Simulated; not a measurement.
**ZrH: response to strain**

Aim: deform ZrH (zz strain of -2 %) and compute stress, forces and field gradients with LAPW, PAW and all-electron datasets made for the crystal.

Computed with an electronic-structure code (DFT PBEsol, scalar-relativistic, unless a step's input says otherwise).

**1. The starting structure**

The structure is tetragonal, space group P4_2/mmc (No. 131). Conventional cell: a = 3.243 Å, b = 3.243 Å, c = 4.948 Å, α = 90.00°, β = 90.00°, γ = 90.00°. Zr (site symmetry mmm) is surrounded by 4 H at 2.04 Å. H (site symmetry -4m2) has 4 Zr at 2.04 Å in its first shell of neighbours.

Structure file:

```cif
data_structure
_symmetry_space_group_name_H-M 'P4_2/mmc'
_symmetry_Int_Tables_number 131
_cell_length_a 3.2428
_cell_length_b 3.2428
_cell_length_c 4.9480
_cell_angle_alpha 90.000
_cell_angle_beta 90.000
_cell_angle_gamma 90.000
_cell_volume 52.03
loop_
_atom_site_label
_atom_site_type_symbol
_atom_site_symmetry_multiplicity
_atom_site_Wyckoff_symbol
_atom_site_fract_x
_atom_site_fract_y
_atom_site_fract_z
_atom_site_occupancy
Zr1 Zr 2 c 0.00000 0.50000 0.00000 1
H1 H 2 e 0.00000 0.00000 0.75000 1
```

The file gives the conventional cell by its symmetry; the runs use the cell typed in the input.

Atoms are numbered in the order of the input: Zr1, Zr2, H3, H4.

**2. The deformed structure**

Space group P4_2/mmc before, P4_2/mmc after.

**3. All-electron LAPW**

Contents of input.yaml:

```yaml
crystal:
  lattice:
    - [3.2427916985, 0.0, 0.0]
    - [0.0, 3.2427916985, 0.0]
    - [0.0, 0.0, 4.84904]
  atoms:
    - { symbol: Zr, position: [0.0, 0.5, 0.0] }
    - { symbol: Zr, position: [0.5, 0.0, 0.5] }
    - { symbol: H, position: [0.0, 0.0, 0.75] }
    - { symbol: H, position: [0.0, 0.0, 0.25] }
kpoints:
  mp_grid: { grid: [9, 9, 6] }
  band_path:
    path:
      - [0.0, 0.0, 0.0]
      - [0.0, 0.5, 0.0]
      - [0.5, 0.5, 0.0]
      - [0.0, 0.0, 0.0]
      - [0.0, 0.0, 0.5]
      - [0.0, 0.5, 0.5]
      - [0.5, 0.5, 0.5]
      - [0.0, 0.0, 0.5]
      - [0.0, 0.5, 0.0]
    npoints: 5
scf:
  occupations: { method: fermi_dirac, width: 0.02 }
hamiltonian:
  xc: pbesol
  pseudopotentials: { kind: all_electron, lapw: { basis_error: 0.0005 } }
output:
  forces: true
  stress: true
  eigenvalues: true
```

Launch:

```console
$ dft run input.yaml --threads 1 --pin off --max-ram 4096MiB --backend cpu --events-out ev --progress --plain --runs-dir out
```

What it wrote:

```text
LAPW: plane waves up to 8.538 Å⁻¹, error target 5.0e-4 eV per atom; small_component_spin mean_spin; H in spheres of 0.722 Å, 1 of its electrons in bands, Dirac shells []; Zr in spheres of 1.302 Å, 30 of its electrons in bands, Dirac shells []
Engine: dft
Pseudopotentials: kind: all_electron
Pseudopotential: Zr, LAPW, valence charge 30, Koelling and Harmon's equation, gaussian nucleus
Pseudopotential: H, LAPW, valence charge 1, Koelling and Harmon's equation, gaussian nucleus
Functional definition: PBEsol
  exchange = pbesol_x
  correlation = pbesol_c
Crystal: 4 atoms, lattice volume = 50.991 Å³
Basis set: ecut = 277.75381026751063 eV, 529 PW (Γ), exchange–correlation at level 2
Bands: 38, of which v1, the nominal top of the filled ones, is band 31 counted from 1 (30 counted from 0)
Symmetry: 16 space group operations
Space group: P42/mmc (ITA 131), of the structure as read, at distance tolerance 3.7e-5 Å
k-points: 60 of 486
Non-local potential: Zr, projectors of the file, none
Non-local potential: H, projectors of the file, none
Initial density: superposition of atomic densities (chi_scale 0.1, normalization cell, long waves kept (reshape's long-wave potential 0.00 eV rms))
Initial wavefunctions: plane waves of lowest kinetic energy (no species holds an atomic orbital)
Functional: x = pbesol(κ = 0.804, μ = 0.12345679012345678), c = pbesol(β = 0.046)
iter 1 solved again at ethr=2.52e-3 eV; its pass at ethr=1.00e-1 eV (dr2=1.56e0 eV) is discarded
SCF iter   1: F=—  HF=-195777.985033 eV  |F-HF|=—  |Δ(HF+E_count)|=         —  Δρ=5.32e-2  dr2=1.56e0  ethr=2.52e-3  ⟨swp⟩=2.0  Hψ=14786  notcnv=0
preconditioner: auto → Kerker (q_TF=auto, 2.819 Å⁻¹)  [metal: Δε(μ)=0.010 eV  Ē_g=6.793 eV  σ=0.020 eV  W_gap=0.13  n_scr=20 (ndim 8)  ℏωp=16.4 eV  f_vac=0.000  D(μ)=2.26/eV (n_scr^D=20)]
SCF iter   2: F=—  HF=-195777.254335 eV  |F-HF|=—  |Δ(HF+E_count)|=   7.31e-1  Δρ=2.96e-2  dr2=5.31e-1  ethr=2.52e-3  ⟨swp⟩=3.0  Hψ=7210  notcnv=0
SCF iter   3: F=—  HF=-195777.055103 eV  |F-HF|=—  |Δ(HF+E_count)|=   1.99e-1  Δρ=1.08e-2  dr2=8.16e-2  ethr=8.56e-4  ⟨swp⟩=3.0  Hψ=6564  notcnv=0
iter 4 solved again at ethr=8.61e-6 eV; its pass at ethr=1.32e-4 eV (dr2=5.34e-3 eV) is discarded
SCF iter   4: F=—  HF=-195777.047323 eV  |F-HF|=—  |Δ(HF+E_count)|=         —  Δρ=2.73e-3  dr2=5.35e-3  ethr=8.61e-6  ⟨swp⟩=2.0  Hψ=11956  notcnv=0
the basis was enlarged: its passes take 679.2 KiB over the memory plan, 1 of 1 planned eigensolver slots
SCF iter   5: F=—  HF=-195777.045824 eV  |F-HF|=—  |Δ(HF+E_count)|=   1.50e-3  Δρ=8.52e-4  dr2=3.77e-4  ethr=8.61e-6  ⟨swp⟩=3.0  Hψ=6907  notcnv=0
SCF iter   6: F=—  HF=-195777.045828 eV  |F-HF|=—  |Δ(HF+E_count)|=   3.52e-6  Δρ=3.50e-4  dr2=6.48e-5  ethr=6.08e-7  ⟨swp⟩=2.0  Hψ=6795  notcnv=0
SCF iter   7: F=—  HF=-195777.045827 eV  |F-HF|=—  |Δ(HF+E_count)|=   6.94e-7  Δρ=5.64e-5  dr2=2.25e-6  ethr=1.04e-7  ⟨swp⟩=2.0  Hψ=6795  notcnv=0
SCF iter   8: F=—  HF=-195777.045826 eV  |F-HF|=—  |Δ(HF+E_count)|=   4.34e-7  Δρ=1.74e-5  dr2=1.61e-7  ethr=3.62e-9  ⟨swp⟩=3.0  Hψ=6952  notcnv=0
SCF iter   9: F=-195777.045826 eV  HF=-195777.045826 eV  |F-HF|=2.91e-10  |Δ(HF+E_count)|=   3.09e-8  Δρ=2.78e-6  dr2=2.65e-9  ethr=2.60e-10  ⟨swp⟩=2.0  Hψ=6796  notcnv=0
SCF 1 converged in 9 iterations: F = -195777.045826 eV  dr2 = 2.65e-9
NSCF: frozen V_eff on 41 k-points
SCF converged after 9 iterations
Free energy (F): -195777.045826 eV
Harris-Foulkes:  -195777.045826 eV  (|F-HF|=2.91e-10)
Internal energy: -195777.043285 eV  (E = F + TS)
E sigma→0 (E₀):  -195777.044556 eV
Entropy (-TS):   -0.002542 eV (-0.635 meV/atom)
Fermi energy:    14.596806 eV
--- Per-component energies (eV) ---
  E_band       = -8347.236911
  E_kinetic    = 202199.689532
  E_xc         = -6130.151091
  E_electrostatic = -391846.581726  (all electrons and nuclei)
  E_smearing   = -0.002542  (= −TS)
  E_closure    = 0.000000  (closes the sum)
  E_atoms      = -195752.652894  (free atoms, spherical and without spin; not in F)
  Σ components = -195777.045826   (vs F -195777.045826, Δ=0.00e0)
  Basis errors (estimates in eV, not in F): energy 2.4e-4 per atom: plane waves 2.2e-4 (1.3e-4 summed), levels above the bands 4.0e-123, relativity 9.1e-9, radial functions 2.2e-5, core shells 1.3e-11; eigenvalues (radial functions only) 9.2e-7; not estimated: angular momenta, meshes, grids; target (lapw.basis_error) 5.0e-4; muffin-tin radii H 0.722 Å, Zr 1.302 Å
--- Forces (eV/Å), atoms counted from 1 ---
  atom   1  Zr     0.00000000     0.00000000     0.00000000
  atom   2  Zr    -0.00000000     0.00000000     0.00000000
  atom   3  H      0.00000000     0.00000000    -0.00000000
  atom   4  H      0.00000000     0.00000000     0.00000000
  max |Σ_I F_I| component: 1.97e-30 eV/Å
--- Stress (GPa, compression-positive) ---
       -0.893649       0.000000       0.000000
        0.000000      -0.893649       0.000000
        0.000000       0.000000       1.696545
  P = ⅓ Tr σ = -0.0303 GPa (-0.303 kbar)
--- Band table (eV; the first three rows and the last of 60) ---
  k-point 0: bands = ["-383.6080", "-383.6080", "-296.7592", "-296.7592", "-296.7283", "-296.7283", "-296.7215", "-296.7215", "-154.1841", "-154.1841", "-154.1707", "-154.1707", "-154.1669", "-154.1669", "-154.1555", "-154.1555", "-154.1410", "-154.1410", "-34.1826", "-34.0585", "-12.6110", "-12.1029", "-12.1029", "-11.8487", "-11.8373", "-11.8373", "5.9831", "11.2568", "11.5118", "11.5990", "14.7297", "15.1814", "15.1814", "17.1085", "17.8785", "19.2186", "19.4597", "19.4597"]
  k-point 1: bands = ["-383.6080", "-383.6080", "-296.7592", "-296.7592", "-296.7283", "-296.7283", "-296.7215", "-296.7215", "-154.1841", "-154.1841", "-154.1707", "-154.1707", "-154.1669", "-154.1669", "-154.1555", "-154.1555", "-154.1410", "-154.1410", "-34.1743", "-34.0669", "-12.5640", "-12.0902", "-12.0902", "-11.9044", "-11.8506", "-11.8506", "6.2116", "10.2883", "11.7608", "12.2525", "14.6512", "15.3392", "15.3392", "16.7229", "17.9556", "18.8198", "18.8198", "19.1127"]
  k-point 2: bands = ["-383.6080", "-383.6080", "-296.7592", "-296.7592", "-296.7283", "-296.7283", "-296.7215", "-296.7215", "-154.1841", "-154.1841", "-154.1707", "-154.1707", "-154.1669", "-154.1669", "-154.1555", "-154.1555", "-154.1410", "-154.1410", "-34.1518", "-34.0897", "-12.4330", "-12.0593", "-12.0593", "-12.0528", "-11.8828", "-11.8828", "6.8647", "9.0518", "12.2195", "12.9323", "14.3565", "15.7737", "15.7969", "15.7969", "17.7114", "17.7114", "18.1737", "18.8380"]
  k-point 59: bands = ["-383.6080", "-383.6080", "-296.7592", "-296.7592", "-296.7283", "-296.7283", "-296.7215", "-296.7215", "-154.1841", "-154.1841", "-154.1707", "-154.1707", "-154.1669", "-154.1669", "-154.1555", "-154.1555", "-154.1410", "-154.1410", "-34.0366", "-34.0366", "-12.5387", "-12.5387", "-12.3001", "-12.3001", "-12.0873", "-12.0873", "9.0718", "9.0718", "12.7127", "12.7127", "14.1726", "14.1726", "16.3899", "16.3899", "19.1684", "19.1684", "20.7680", "20.7680"]
```

Run time: 34 s. Hardware: 1 thread of Arm Neoverse V2, shared host; peak memory 0.43 GiB.

Read from it: pressure -0.03 GPa; no gap.

**4. PAW on the default files**

Contents of input.yaml:

```yaml
crystal:
  lattice:
    - [3.2427916985, 0.0, 0.0]
    - [0.0, 3.2427916985, 0.0]
    - [0.0, 0.0, 4.84904]
  atoms:
    - { symbol: Zr, position: [0.0, 0.5, 0.0] }
    - { symbol: Zr, position: [0.5, 0.0, 0.5] }
    - { symbol: H, position: [0.0, 0.0, 0.75] }
    - { symbol: H, position: [0.0, 0.0, 0.25] }
kpoints:
  mp_grid: { grid: [9, 9, 6] }
scf:
  occupations: { method: fermi_dirac, width: 0.02 }
hamiltonian:
  xc: pbesol
  pseudopotentials: { kind: paw }
output:
  forces: true
  stress: true
  eigenvalues: true
  efg: { contact_densities: true }
```

Launch:

```console
$ dft run input.yaml --threads 1 --pin off --max-ram 4096MiB --backend cpu --events-out ev --progress --plain --runs-dir out
```

What it wrote:

```text
Zr: output.efg is read without spin–orbit coupling, which moves field gradients at and beside such atoms by some per cent and up to a factor of two; PAW files take it under magnetization.noncollinear and magnetization.spin_orbit
[... 1 set-up line as earlier in the session ...]
Pseudopotentials: kind: paw
Pseudopotential: Zr, paw, valence charge 12, recommended cutoff 420 eV (normal)
Pseudopotential: H, paw, valence charge 1, recommended cutoff 420 eV (normal)
[... 3 set-up lines as earlier in the session ...]
Crystal: 4 atoms, lattice volume = 50.991 Å³
Basis set: ecut = 420 eV, 1009 PW (Γ), exchange–correlation on 48×48×72 points (8 copies of the dense FFT grid, shifted against one another)
Bands: 17, of which v1, the nominal top of the filled ones, is band 13 counted from 1 (12 counted from 0)
[... 2 set-up lines as earlier in the session ...]
k-points: 60 of 486
Non-local potential: Zr, projectors of the file, l = 0: 3, l = 1: 2, l = 2: 2, l = 3: 2
Non-local potential: H, projectors of the file, l = 0: 2, l = 1: 1
PAW form: soft (Blöchl's): semilocal exchange-correlation on the pseudo side does not see the compensation charge
PAW frozen core: Zr, regenerated for the run's functional, and the local potential with it (the file was generated under x = pbe(κ = 0.804, μ = 0.2195149727645171), c = pbe(β = 0.06672455060314922))
PAW one-centre angular grid: Zr, 590 points (default); XC on 64 Gauss nodes
PAW one-centre angular grid: H, 110 points (default); XC on 64 Gauss nodes
Initial density: superposition of atomic densities (neutral atoms: chi_scale 0, normalization atom), corrected by the library's trained network
Initial wavefunctions: pseudopotential atomic-orbital guess
[... 1 set-up line as earlier in the session ...]
SCF iter   1: F=—  HF=-8290.466967 eV  |F-HF|=—  |Δ(HF+E_count)|=         —  Δρ=8.65e-3  dr2=3.12e-2  ethr=1.77e-3  ⟨swp⟩=5.2  Hψ=4278  notcnv=0
preconditioner: auto → Kerker (q_TF=auto, 2.439 Å⁻¹)  [metal: Δε(μ)=0.007 eV  Ē_g=4.965 eV  σ=0.020 eV  W_gap=0.08  n_scr=14 (ndim 8)  ℏωp=16.4 eV  f_vac=0.000  D(μ)=1.71/eV (n_scr^D=14)]
SCF iter   2: F=—  HF=-8290.461456 eV  |F-HF|=—  |Δ(HF+E_count)|=   5.51e-3  Δρ=5.23e-3  dr2=1.26e-2  ethr=1.20e-4  ⟨swp⟩=1.2  Hψ=1511  notcnv=0
SCF iter   3: F=—  HF=-8290.457826 eV  |F-HF|=—  |Δ(HF+E_count)|=   3.63e-3  Δρ=7.13e-4  dr2=2.51e-4  ethr=4.85e-5  ⟨swp⟩=2.0  Hψ=1489  notcnv=0
SCF iter   4: F=—  HF=-8290.457784 eV  |F-HF|=—  |Δ(HF+E_count)|=   4.19e-5  Δρ=1.84e-4  dr2=1.16e-5  ethr=9.66e-7  ⟨swp⟩=2.1  Hψ=1181  notcnv=0
SCF iter   5: F=—  HF=-8290.457789 eV  |F-HF|=—  |Δ(HF+E_count)|=   4.64e-6  Δρ=2.69e-5  dr2=1.95e-7  ethr=4.45e-8  ⟨swp⟩=1.9  Hψ=1661  notcnv=0
SCF iter   6: F=-8290.457789 eV  HF=-8290.457789 eV  |F-HF|=2.29e-10  |Δ(HF+E_count)|=   6.57e-8  Δρ=3.48e-6  dr2=4.32e-9  ethr=3.85e-10  ⟨swp⟩=4.0  Hψ=3379  notcnv=0
SCF 1 converged in 6 iterations: F = -8290.457789 eV  dr2 = 4.32e-9
SCF converged after 6 iterations
Free energy (F): -8290.457789 eV
Harris-Foulkes:  -8290.457789 eV  (|F-HF|=2.29e-10)
Internal energy: -8290.455247 eV  (E = F + TS)
E sigma→0 (E₀):  -8290.456518 eV
Entropy (-TS):   -0.002542 eV (-0.636 meV/atom)
Fermi energy:    12.984024 eV
--- Per-component energies (eV) ---
  E_band       = -210.642795
  E_kinetic    = 695.873094
  E_local      = -1303.906872  (includes V_loc(G=0)·N_el)
  E_nonlocal   = 164.915795
  E_hartree    = 401.250571
  E_xc         = -340.230903
  E_vxc        = -405.892348  (∫ρ·V_xc dr)
  E_paw        = -5800.957159  (= ΣΔE_a)
  E_vpaw       = -164.132688  (= ΣTr[D̂ρ^β])
  E_aug_tail   = -0.002449  (compensation charges beyond the density's cutoff)
  E_ewald      = -2107.728764
  E_core_change = 0.331441  (= ΣΔE_core)
  E_smearing   = -0.002542  (= −TS)
  E_closure    = -0.000000  (closes the sum)
  Σ components = -8290.457789   (vs F -8290.457789, Δ=0.00e0)
--- Forces (eV/Å), atoms counted from 1 ---
  atom   1  Zr     0.00000000     0.00000000     0.00000000
  atom   2  Zr    -0.00000000     0.00000000     0.00000000
  atom   3  H      0.00000000     0.00000000     0.00000000
  atom   4  H      0.00000000     0.00000000     0.00000000
  max |Σ_I F_I| component: 4.34e-19 eV/Å
--- Stress (GPa, compression-positive) ---
       -0.913969       0.000000       0.000000
        0.000000      -0.913969       0.000000
        0.000000       0.000000       1.676559
  P = ⅓ Tr σ = -0.0505 GPa (-0.505 kbar)
--- PAW observables at the nuclei: V_zz in 10²¹ V/m², potentials from the cell's mean, atoms counted from 1 ---
  atom   1  Zr V_zz =    +7.893605   η = 0.0994   by run symmetry: allowed
            electrostatic potential = -5927.137969 V   contact ρ = 489715.601241 e/Å³
  atom   2  Zr V_zz =    +7.893605   η = 0.0994   by run symmetry: allowed
            electrostatic potential = -5927.137969 V   contact ρ = 489715.601241 e/Å³
  atom   3  H  V_zz =    +0.067103   η = 0.0000   by run symmetry: allowed
            electrostatic potential = -47.988919 V   contact ρ = 2.987571 e/Å³
  atom   4  H  V_zz =    +0.067103   η = 0.0000   by run symmetry: allowed
            electrostatic potential = -47.988919 V   contact ρ = 2.987571 e/Å³
--- Band table (eV; the first three rows and the last of 60) ---
  k-point 0: bands = ["-35.7966", "-35.6725", "-14.2241", "-13.7165", "-13.7165", "-13.4618", "-13.4509", "-13.4509", "4.3697", "9.6447", "9.8987", "9.9858", "13.1169", "13.5688", "13.5688", "15.4950", "16.2645"]
  k-point 1: bands = ["-35.7884", "-35.6809", "-14.1771", "-13.7038", "-13.7038", "-13.5175", "-13.4642", "-13.4642", "4.5983", "8.6758", "10.1477", "10.6397", "13.0384", "13.7266", "13.7266", "15.1095", "16.3416"]
  k-point 2: bands = ["-35.7658", "-35.7038", "-14.0461", "-13.6729", "-13.6729", "-13.6659", "-13.4963", "-13.4963", "5.2516", "7.4391", "10.6064", "11.3194", "12.7436", "14.1606", "14.1843", "14.1843", "16.0983"]
  k-point 59: bands = ["-35.6506", "-35.6506", "-14.1524", "-14.1524", "-13.9135", "-13.9135", "-13.7004", "-13.7004", "7.4588", "7.4588", "11.0996", "11.0996", "12.5596", "12.5596", "14.7772", "14.7772", "17.5546"]
```

Run time: 3.3 s. Hardware: 1 thread of Arm Neoverse V2, shared host; peak memory 0.36 GiB.

This run gives: pressure -0.05 GPa; no gap; Vzz Zr1 7.89 (η = 0.10), H3 0.07 (η = 0.00) (10²¹ V/m²).

[end of part 1 of 2]
